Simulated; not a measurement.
# BBrCl radical: inputs that go wrong

3 inputs were typed for BBrCl radical. Each is run as it stands; the log then has to tell whether the result can be used.

Program: an electronic-structure code, Gaussian basis. Level of theory: the settings change from run to run. These are calculated values, not measurements.

### Step 1. The geometry

An earlier PBE0-D4 in a triple-zeta def2 set relaxation fixed the geometry.

SMILES `Cl[B]Br`, 3 atoms, charge 0, spin multiplicity 2.

Atoms are counted from 1 here; the program's logs count them from 0.

Bond lengths: Cl1–B2 1.715 Å, B2–Br3 1.883 Å. Angles: Cl1–B2–Br3 125.8°.

### Step 2. Input 1

Contents of in.yaml:

```yaml
crystal:
  periodic: [false, false, false]
  atoms:
    - {symbol: Cl, position_ang: [-0.163134, 1.641461, 0.080439]}
    - {symbol: B, position_ang: [-0.503858, -0.089549, -0.282894]}
    - {symbol: Br, position_ang: [0.655546, -1.619952, 0.188595]}
basis:
  gaussian: {orbitals: aug-cc-pVDZ}
magnetization: {spin_polarized: true, initial_magnetization: 1}
hamiltonian: {xc: {name: HF}}
correlation: {method: mp2, frozen_orbitals: {Cl: 0}}
output: {forces: true}
```

Run with:

```sh
$ dft run in.yaml --threads 4 --pin off --events-out ev --progress --plain --max-ram 10444MiB
```

Standard output:

```text
Functional definition: HF
  name "HF"
  cite "Fock, Z. Phys. 61, 126 (1930) doi:10.1007/BF01340294"
  parent pbe
  exchange = exact_x
  correlation = 0
Error: "frozen_orbitals" has no count for B
```

Run time: 0.05 s. Hardware: 4 threads of Arm Neoverse V1, shared host.

**Diagnosis.** The program refused the input. Frozen orbitals are typed for one element alone, and the program wants a count for each. Its coordinates are also moved off the relaxed structure. To mend it, leave frozen_orbitals out, or give every element a count that its core really has.

### Step 3. Input 2

Contents of in.yaml:

```yaml
crystal:
  periodic: [false, false, false]
  atoms:
    - {symbol: Cl, position_ang: [-0.155366, 1.563297, 0.076609]}
    - {symbol: B, position_ang: [-0.479864, -0.085285, -0.269423]}
    - {symbol: Br, position_ang: [-0.105366, 1.863297, 0.076609]}
basis:
  gaussian: {orbitals: def2-TZVPD}
magnetization: {spin_polarized: true, initial_magnetization: 1}
hamiltonian: {xc: {name: HF}}
correlation: {method: mp2}
output: {forces: true}
```

The command is unchanged.

Standard output:

```text
Functional definition: HF
  name "HF"
  cite "Fock, Z. Phys. 61, 126 (1930) doi:10.1007/BF01340294"
  parent pbe
  exchange = exact_x
  correlation = 0
876 factors; integrals over basis functions are off by at most 1.2e-3 eV
mean field evaluation 1: about -78608.7012 eV, gradient 1.3e2 eV
mean field evaluation 2: about -78611.4841 eV, gradient 1.3e2 eV
mean field evaluation 4: about -78634.3725 eV, gradient 6.0e1 eV
mean field evaluation 8: about -78654.3773 eV, gradient 5.2e0 eV
mean field evaluation 16: about -78658.0524 eV, gradient 1.3e0 eV
mean field evaluation 32: about -78654.1845 eV, gradient 4.1e0 eV
mean field evaluation 64: about -78657.5088 eV, gradient 2.0e0 eV
mean field evaluation 96: about -78650.0567 eV, gradient 1.9e1 eV
mean field evaluation 128: about -78657.4662 eV, gradient 9.5e-2 eV
mean field evaluation 160: about -78658.2526 eV, gradient 3.3e-3 eV
mean field evaluation 192: about -78657.4983 eV, gradient 1.6e-3 eV
Error: SIGTERM received: run cancelled behind 211 evaluations of the mean field
```

Wall time 91 s (4 threads of Arm Neoverse V1, shared host).

Diagnosis: Time ran out. One atom was put on top of another. The shortest distance is 0.30 Å (Cl1–Br3), against 1.72 Å in the relaxed molecule. Cure: restore the atom's position.

### Step 4. Input 3

Contents of in.yaml:

```yaml
crystal:
  periodic: [false, false, false]
  atoms:
    - {symbol: Cl, position_ang: [-0.155366, 1.563297, 0.076609]}
    - {symbol: B, position_ang: [-0.479864, -0.085285, -0.269423]}
    - {symbol: Br, position_ang: [0.624329, -1.542812, 0.179614]}
basis:
  gaussian: {orbitals: def2-SVPD}
total_charge: -1
hamiltonian: {xc: {name: r2SCAN50}}
accuracy: high
smearing: {width: 0.1}
```

Same command.

Standard output:

```text
Error: YAML parse error: error: line 12 column 1: unknown field `smearing`, expected one of crystal, accuracy, basis, kpoints, hamiltonian, magnetization, projection, total_charge, correlation, batch, efield, external_charges, scf, relax, neb, saddle, md, ramp, phonons, dielectric, real_time, elastic, magnetic_configurations, gw, evaluate, workflow, output, checkpoint, execution
  --> <input>:12:1
   |
10 | hamiltonian: {xc: {name: r2SCAN50}}
11 | accuracy: high
12 | smearing: {width: 0.1}
   | ^ unknown field `smearing`, expected one of crystal, accuracy, basis, kpoints, hamiltonian, magnetization, projection, total_charge, correlation, batch, efield, external_charges, scf, relax, neb, saddle, md, ramp, phonons, dielectric, real_time, elastic, magnetic_configurations, gw, evaluate, workflow, output, checkpoint, execution
```

Run time: 0.05 s. Hardware: 4 threads of Arm Neoverse V1, shared host.

What is wrong: Refused before any calculation. The input holds a key that doesn't belong there. It also asks for charge -1 and multiplicity 1, another species or state than the molecule above. Fix: remove the key, or spell it as the input reference has it, and set charge and spin to those of the species named.

### Step 5. How the tries ended

| input | level | ended | cause | time |
| --- | --- | --- | --- | --- |
| 1 | MP2/aug-cc-pVDZ | refused | frozen orbitals are typed for one element alone, and the program wants a count for each | 0.05 s |
| 2 | MP2/def2-TZVPD | timeout | one atom was put on top of another | 91 s |
| 3 | r2SCAN50/def2-SVPD | refused | the input holds a key that doesn't belong there | 0.05 s |

**Reading.** 2 refused, 1 timeout. A refusal costs next to no computing time.
